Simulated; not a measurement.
# C₅H₆Se: one molecule under many settings, part 2 of 2

Gaussian basis; the settings change from run to run. Earlier steps stand in the parts before.

## 6. B2PLYP/cc-pVTZ-DK

Set apart from the defaults: a grid of angular degree 23, high accuracy.

in.yaml reads:

```yaml
crystal:
  periodic: [false, false, false]
  atoms:
    - {symbol: C, position_ang: [-0.420679, -0.723351, 1.849715]}
    - {symbol: C, position_ang: [-0.207178, -0.086133, 0.522519]}
    - {symbol: C, position_ang: [0.618752, -0.495336, -0.475525]}
    - {symbol: C, position_ang: [0.624083, 0.311959, -1.648337]}
    - {symbol: C, position_ang: [-0.202288, 1.384766, -1.604915]}
    - {symbol: Se, position_ang: [-1.105942, 1.468456, 0.011379]}
    - {symbol: H, position_ang: [0.204003, -1.614586, 1.935857]}
    - {symbol: H, position_ang: [-1.460922, -1.027845, 1.993077]}
    - {symbol: H, position_ang: [-0.160405, -0.050717, 2.671404]}
    - {symbol: H, position_ang: [1.232225, -1.383877, -0.375029]}
    - {symbol: H, position_ang: [1.240620, 0.087529, -2.510389]}
    - {symbol: H, position_ang: [-0.362250, 2.129145, -2.369776]}
basis:
  gaussian: {orbitals: cc-pVTZ-DK, final_grid: {core_spheres: 8, valence_spheres: 7, degree: 23}}
hamiltonian: {xc: {name: B2PLYP}}
accuracy: high
output: {forces: true}
```

The run is started by

```bash
> dft run in.yaml --threads 2 --pin off --events-out ev --progress --plain --max-ram 32768MiB --backend cuda --devices 0, --max-vram 18GiB
```

Standard output (excerpt; [...] marks lines left out):

```text
Functional definition: B2PLYP
  name "B2PLYP"
  cite "Grimme, J. Chem. Phys. 124, 034108 (2006) doi:10.1063/1.2148954"
  cite "Becke, Phys. Rev. A 38, 3098 (1988) doi:10.1103/PhysRevA.38.3098"
  cite "Lee, Yang & Parr, Phys. Rev. B 37, 785 (1988) doi:10.1103/PhysRevB.37.785"
[...]
4907 factors; integrals over basis functions are off by at most 2.1e-8 eV
[...]
mean field -71381.64309420 eV, -2623.2269994965 hartree, gradient 2.5e-8 eV, S^2 0.000000; 0 other end points of the search recorded, 0 dependent functions left out
14 core orbitals not correlated: weight in the atoms' cores, before any rotation towards them, 1.000 or more for the frozen orbitals, at most 0.000 for the correlated occupied ones
reference -71381.64312761 eV, -2623.2270007241 hartree; 21, 21 occupied and 242, 242 virtual orbitals, 4907 factors
second order -34.69534090 eV of doubles, -0.00000000 eV of singles
[...]
Atom 2 at     0.618752    -0.495336    -0.475525 Å, force     0.222639    -0.230709    -0.095708 eV/Å
Atom 3 at     0.624083     0.311959    -1.648337 Å, force     0.243786    -0.182321    -0.206377 eV/Å
Atom 4 at    -0.202288     1.384766    -1.604915 Å, force    -0.056698     0.256381    -0.261143 eV/Å
Atom 5 at    -1.105942     1.468456     0.011379 Å, force    -0.255851     0.233143     0.155830 eV/Å
Atom 6 at     0.204003    -1.614586     1.935857 Å, force    -0.056196     0.076812    -0.003006 eV/Å
Atom 7 at    -1.460922    -1.027845     1.993077 Å, force     0.101958     0.021546    -0.005994 eV/Å
Atom 8 at    -0.160405    -0.050717     2.671404 Å, force    -0.023290    -0.072692    -0.071049 eV/Å
Atom 9 at     1.232225    -1.383877    -0.375029 Å, force    -0.063046     0.092727    -0.012522 eV/Å
Atom 10 at     1.240620     0.087529    -2.510389 Å, force    -0.064527     0.022586     0.092055 eV/Å
Atom 11 at    -0.362250     2.129145    -2.369776 Å, force     0.012918    -0.075298     0.084361 eV/Å
Dipole moment:     0.039911    -0.095780     0.060976 e Å
```

Run time: 22 s. Hardware: 1 × H100 (card shared with other runs) with 2 threads of AMD EPYC 7R13, shared host; peak host memory 2.9 GiB.

Largest force 0.380 eV/Å, dipole 0.58 D.

## 7. RPA/def2-SVP

This run has a point charge of 0.50 e beside it.

in.yaml: that of step 6 with these lines changed.

```diff
@@ -16,5 +16,4 @@
 basis:
-  gaussian: {orbitals: cc-pVTZ-DK, final_grid: {core_spheres: 8, valence_spheres: 7, degree: 23}}
-hamiltonian: {xc: {name: B2PLYP}}
-accuracy: high
-output: {forces: true}
+  gaussian: {orbitals: def2-SVP, point_charges: [{charge: 0.50, position_ang: [4.557, 0.466, -0.708]}]}
+hamiltonian: {xc: {name: HSE06}}
+correlation: {method: rpa}
```

The run is started by

```bash
> dft run in.yaml --threads 2 --pin off --events-out ev --progress --plain --max-ram 32768MiB --backend cpu
```

Standard output (excerpt; [...] marks lines left out):

```text
Functional definition: HSE06
  name "HSE06"
  cite "Heyd, Scuseria & Ernzerhof, J. Chem. Phys. 118, 8207 (2003) doi:10.1063/1.1564060"
  cite "Krukau, Vydrov, Izmaylov & Scuseria, J. Chem. Phys. 125, 224106 (2006) doi:10.1063/1.2404663"
  cite "Heyd & Scuseria, J. Chem. Phys. 120, 7274 (2004) doi:10.1063/1.1668634"
  cite "Ernzerhof & Perdew, J. Chem. Phys. 109, 3313 (1998) doi:10.1063/1.476928"
  cite "Perdew, Burke & Ernzerhof, Phys. Rev. Lett. 77, 3865 (1996) doi:10.1103/PhysRevLett.77.3865"
  parent pbe
[...]
  # The whole range is PBE's own exchange, as in plane waves. The composition of these papers is wPBEh.
[...]
1345 factors; integrals over basis functions are off by at most 1.5e-3 eV
101 factors; integrals over basis functions are off by at most 3.1e-7 eV
[...]
mean field -70606.05492833 eV, -2594.7246601131 hartree, gradient 8.9e-7 eV, S^2 0.000000; 0 other end points of the search recorded, 0 dependent functions left out
14 core orbitals not correlated: weight in the atoms' cores, before any rotation towards them, 1.000 or more for the frozen orbitals, at most 0.000 for the correlated occupied ones
reference -70537.00392458 eV, -2592.1870825298 hartree; 21, 21 occupied and 97, 97 virtual orbitals, 1345 factors
Total energy: -70572.29939844 eV, -2593.4841672700 hartree
```

Wall time 7 s (2 threads of AMD EPYC 7R13, shared host).

## 8. PBEsol/def2-TZVP

Options: multiplicity 3, restricted open-shell orbitals, atoms shaken by 0.03 Å, D3(BJ) dispersion.

in.yaml reads:

```yaml
crystal:
  periodic: [false, false, false]
  atoms:
    - {symbol: C, position_ang: [-0.372819, -0.732106, 1.837668]}
    - {symbol: C, position_ang: [-0.263262, -0.102270, 0.537805]}
    - {symbol: C, position_ang: [0.612823, -0.491130, -0.502433]}
    - {symbol: C, position_ang: [0.623837, 0.305003, -1.642306]}
    - {symbol: C, position_ang: [-0.185998, 1.372706, -1.628407]}
    - {symbol: Se, position_ang: [-1.101126, 1.439749, -0.013353]}
    - {symbol: H, position_ang: [0.223154, -1.596157, 1.900098]}
    - {symbol: H, position_ang: [-1.463200, -1.093805, 2.007939]}
    - {symbol: H, position_ang: [-0.158807, -0.065541, 2.670899]}
    - {symbol: H, position_ang: [1.218157, -1.340352, -0.386703]}
    - {symbol: H, position_ang: [1.253726, 0.115769, -2.538328]}
    - {symbol: H, position_ang: [-0.353805, 2.122340, -2.384347]}
basis:
  gaussian: {orbitals: def2-TZVP}
magnetization: {spin_polarized: false, initial_magnetization: 2}
hamiltonian: {xc: {name: PBEsol}, dispersion: d3bj}
```

Launched as before.

Standard output (excerpt; [...] marks lines left out):

```text
Functional definition: PBEsol
  name "PBEsol"
  cite "Perdew et al., Phys. Rev. Lett. 100, 136406 (2008) doi:10.1103/PhysRevLett.100.136406"
  cite "Perdew, Burke & Ernzerhof, Phys. Rev. Lett. 77, 3865 (1996) doi:10.1103/PhysRevLett.77.3865"
  parent pbesol
[...]
1551 factors; their error is unknown
[...]
mean field -70546.85920949 eV, -2592.5492575703 hartree, gradient 2.0e-5 eV, S^2 2.000000; 6 other end points of the search recorded, 0 dependent functions left out
reference -70546.85925248 eV, -2592.5492591499 hartree; 36, 34 occupied and 203, 205 virtual orbitals, 1551 factors
Total energy: -70546.99221599 eV, -2592.5541454688 hartree
```

Run time: 22 s. Hardware: 2 threads of AMD EPYC 7R13, shared host.

## 9. B2PLYP/aug-pcseg-2

Set apart from the defaults: charge +1, multiplicity 2, coordinates scaled by 0.96.

in.yaml reads:

```yaml
crystal:
  periodic: [false, false, false]
  atoms:
    - {symbol: C, position_ang: [-0.403851, -0.694417, 1.775726]}
    - {symbol: C, position_ang: [-0.198891, -0.082688, 0.501619]}
    - {symbol: C, position_ang: [0.594002, -0.475522, -0.456504]}
    - {symbol: C, position_ang: [0.599120, 0.299480, -1.582403]}
    - {symbol: C, position_ang: [-0.194197, 1.329375, -1.540718]}
    - {symbol: Se, position_ang: [-1.061704, 1.409718, 0.010924]}
    - {symbol: H, position_ang: [0.195843, -1.550002, 1.858423]}
    - {symbol: H, position_ang: [-1.402485, -0.986732, 1.913354]}
    - {symbol: H, position_ang: [-0.153988, -0.048689, 2.564548]}
    - {symbol: H, position_ang: [1.182936, -1.328521, -0.360028]}
    - {symbol: H, position_ang: [1.190995, 0.084028, -2.409974]}
    - {symbol: H, position_ang: [-0.347760, 2.043980, -2.274985]}
basis:
  gaussian: {orbitals: aug-pcseg-2}
total_charge: 1
magnetization: {spin_polarized: true, initial_magnetization: 1}
hamiltonian: {xc: {name: B2PLYP}}
```

The run is started by

```bash
> dft run in.yaml --threads 2 --pin off --events-out ev --progress --plain --max-ram 32768MiB --backend cuda --devices 0, --max-vram 18GiB
```

Standard output (excerpt; [...] marks lines left out):

```text
Functional definition: B2PLYP
  name "B2PLYP"
  cite "Grimme, J. Chem. Phys. 124, 034108 (2006) doi:10.1063/1.2148954"
  cite "Becke, Phys. Rev. A 38, 3098 (1988) doi:10.1103/PhysRevA.38.3098"
  cite "Lee, Yang & Parr, Phys. Rev. B 37, 785 (1988) doi:10.1103/PhysRevB.37.785"
[...]
2601 factors; integrals over basis functions are off by at most 9.3e-4 eV
[...]
mean field -70601.21620809 eV, -2594.5468404242 hartree, gradient 1.5e-6 eV, S^2 0.773590; 3 other end points of the search recorded, 0 dependent functions left out
14 core orbitals not correlated: weight in the atoms' cores, before any rotation towards them, 1.000 or more for the frozen orbitals, at most 0.000 for the correlated occupied ones
reference -70601.21638584 eV, -2594.5468469563 hartree; 21, 20 occupied and 392, 393 virtual orbitals, 2601 factors
second order -32.54442899 eV of doubles, -0.00000000 eV of singles
Total energy: -70610.00338167 eV, -2594.8697630969 hartree
```

Wall time 30 s (1 × H100 (card shared with other runs) with 2 threads of AMD EPYC 7R13, shared host); peak host memory 2.6 GiB.

⟨S²⟩ 0.774.

## 10. HSE06/def2-mTZVPP

Options: a grid of angular degree 47, D3(BJ) dispersion.

in.yaml reads:

```yaml
crystal:
  periodic: [false, false, false]
  atoms:
    - {symbol: C, position_ang: [-0.420679, -0.723351, 1.849715]}
    - {symbol: C, position_ang: [-0.207178, -0.086133, 0.522519]}
    - {symbol: C, position_ang: [0.618752, -0.495336, -0.475525]}
    - {symbol: C, position_ang: [0.624083, 0.311959, -1.648337]}
    - {symbol: C, position_ang: [-0.202288, 1.384766, -1.604915]}
    - {symbol: Se, position_ang: [-1.105942, 1.468456, 0.011379]}
    - {symbol: H, position_ang: [0.204003, -1.614586, 1.935857]}
    - {symbol: H, position_ang: [-1.460922, -1.027845, 1.993077]}
    - {symbol: H, position_ang: [-0.160405, -0.050717, 2.671404]}
    - {symbol: H, position_ang: [1.232225, -1.383877, -0.375029]}
    - {symbol: H, position_ang: [1.240620, 0.087529, -2.510389]}
    - {symbol: H, position_ang: [-0.362250, 2.129145, -2.369776]}
basis:
  gaussian: {orbitals: def2-mTZVPP, final_grid: {core_spheres: 20, valence_spheres: 16, degree: 47}}
hamiltonian: {xc: {name: HSE06}, dispersion: d3bj}
output: {forces: true}
```

The run is started by

```bash
> dft run in.yaml --threads 2 --pin off --events-out ev --progress --plain --max-ram 32768MiB --backend cpu
```

Standard output (excerpt; [...] marks lines left out):

```text
Functional definition: HSE06
  name "HSE06"
  cite "Heyd, Scuseria & Ernzerhof, J. Chem. Phys. 118, 8207 (2003) doi:10.1063/1.1564060"
  cite "Krukau, Vydrov, Izmaylov & Scuseria, J. Chem. Phys. 125, 224106 (2006) doi:10.1063/1.2404663"
  cite "Heyd & Scuseria, J. Chem. Phys. 120, 7274 (2004) doi:10.1063/1.1668634"
  cite "Ernzerhof & Perdew, J. Chem. Phys. 109, 3313 (1998) doi:10.1063/1.476928"
  cite "Perdew, Burke & Ernzerhof, Phys. Rev. Lett. 77, 3865 (1996) doi:10.1103/PhysRevLett.77.3865"
  parent pbe
[...]
  # The whole range is PBE's own exchange, as in plane waves. The composition of these papers is wPBEh.
[...]
1495 factors; integrals over basis functions are off by at most 1.2e-3 eV
102 factors; integrals over basis functions are off by at most 2.9e-7 eV
[...]
Atom 2 at     0.618752    -0.495336    -0.475525 Å, force     0.051341    -0.065235    -0.004715 eV/Å
Atom 3 at     0.624083     0.311959    -1.648337 Å, force     0.044238    -0.025327    -0.048891 eV/Å
Atom 4 at    -0.202288     1.384766    -1.604915 Å, force     0.038684     0.021668    -0.106424 eV/Å
Atom 5 at    -1.105942     1.468456     0.011379 Å, force    -0.190226     0.176584     0.111068 eV/Å
Atom 6 at     0.204003    -1.614586     1.935857 Å, force     0.012153    -0.016720     0.000713 eV/Å
Atom 7 at    -1.460922    -1.027845     1.993077 Å, force    -0.021192    -0.015876     0.001135 eV/Å
Atom 8 at    -0.160405    -0.050717     2.671404 Å, force     0.014301     0.010564     0.019915 eV/Å
Atom 9 at     1.232225    -1.383877    -0.375029 Å, force     0.010780    -0.011845    -0.003832 eV/Å
Atom 10 at     1.240620     0.087529    -2.510389 Å, force     0.011790    -0.005021    -0.014900 eV/Å
Atom 11 at    -0.362250     2.129145    -2.369776 Å, force    -0.004250     0.021238    -0.021704 eV/Å
Dipole moment:     0.049707    -0.114465     0.069014 e Å
```

Wall time 8 s (2 threads of AMD EPYC 7R13, shared host).

Largest force 0.282 eV/Å, dipole 0.68 D.

## 11. The runs in one table

```
                level  charge  multiplicity               geometry  functions  energy (eV)  time
         PBE/def2-SVP      -1             2                relaxed        132   -70602.155   6 s
     SPW92/cc-pVTZ-DK       0             1                relaxed        277   -71260.614  12 s
      wB97M-V/cc-pVDZ       0             1                 scaled        127   -70624.402  12 s
rPW86-PBE/aug-pcseg-2       0             1                relaxed        427   -70670.566  14 s
    B2PLYP/cc-pVTZ-DK       0             1                relaxed        277   -71391.011  22 s
         RPA/def2-SVP       0             1  relaxed, point charge        132   -70572.299   7 s
     PBEsol/def2-TZVP       0             3                 shaken        239   -70546.992  22 s
   B2PLYP/aug-pcseg-2       1             2                 scaled        427   -70610.003  30 s
    HSE06/def2-mTZVPP       0             1                relaxed        161   -70619.422   8 s
```

## 12. Summary of results

This closing draws on all 2 parts.

```
                                         quantity                     value
                                             runs                         9
                                         quickest         PBE/def2-SVP, 6 s
                                          slowest  B2PLYP/aug-pcseg-2, 30 s
spread of total energies, same state and geometry                  771.6 eV
                  dipole, same state and geometry            0.58 to 0.68 D
```

Run time spans a factor of 5, from PBE/def2-SVP to B2PLYP/aug-pcseg-2. The jobs differ in tasks and options as well as level. The totals spread over 772 eV; they can't be compared across methods or bases. Some of these runs are scalar-relativistic and others not, which shifts the totals of all-electron atoms past neon by eV; core potentials, where a basis has them, take the core out of the total altogether. At the PBE0-D4/def2-TZVP geometry and in the same state, runs without warnings or point charges leave forces up to 1.10 eV/Å (rPW86-PBE/aug-pcseg-2), against 3.5 eV/Å where the atoms were moved. At that geometry and state the dipole changes by 18 % between the lowest and highest value.
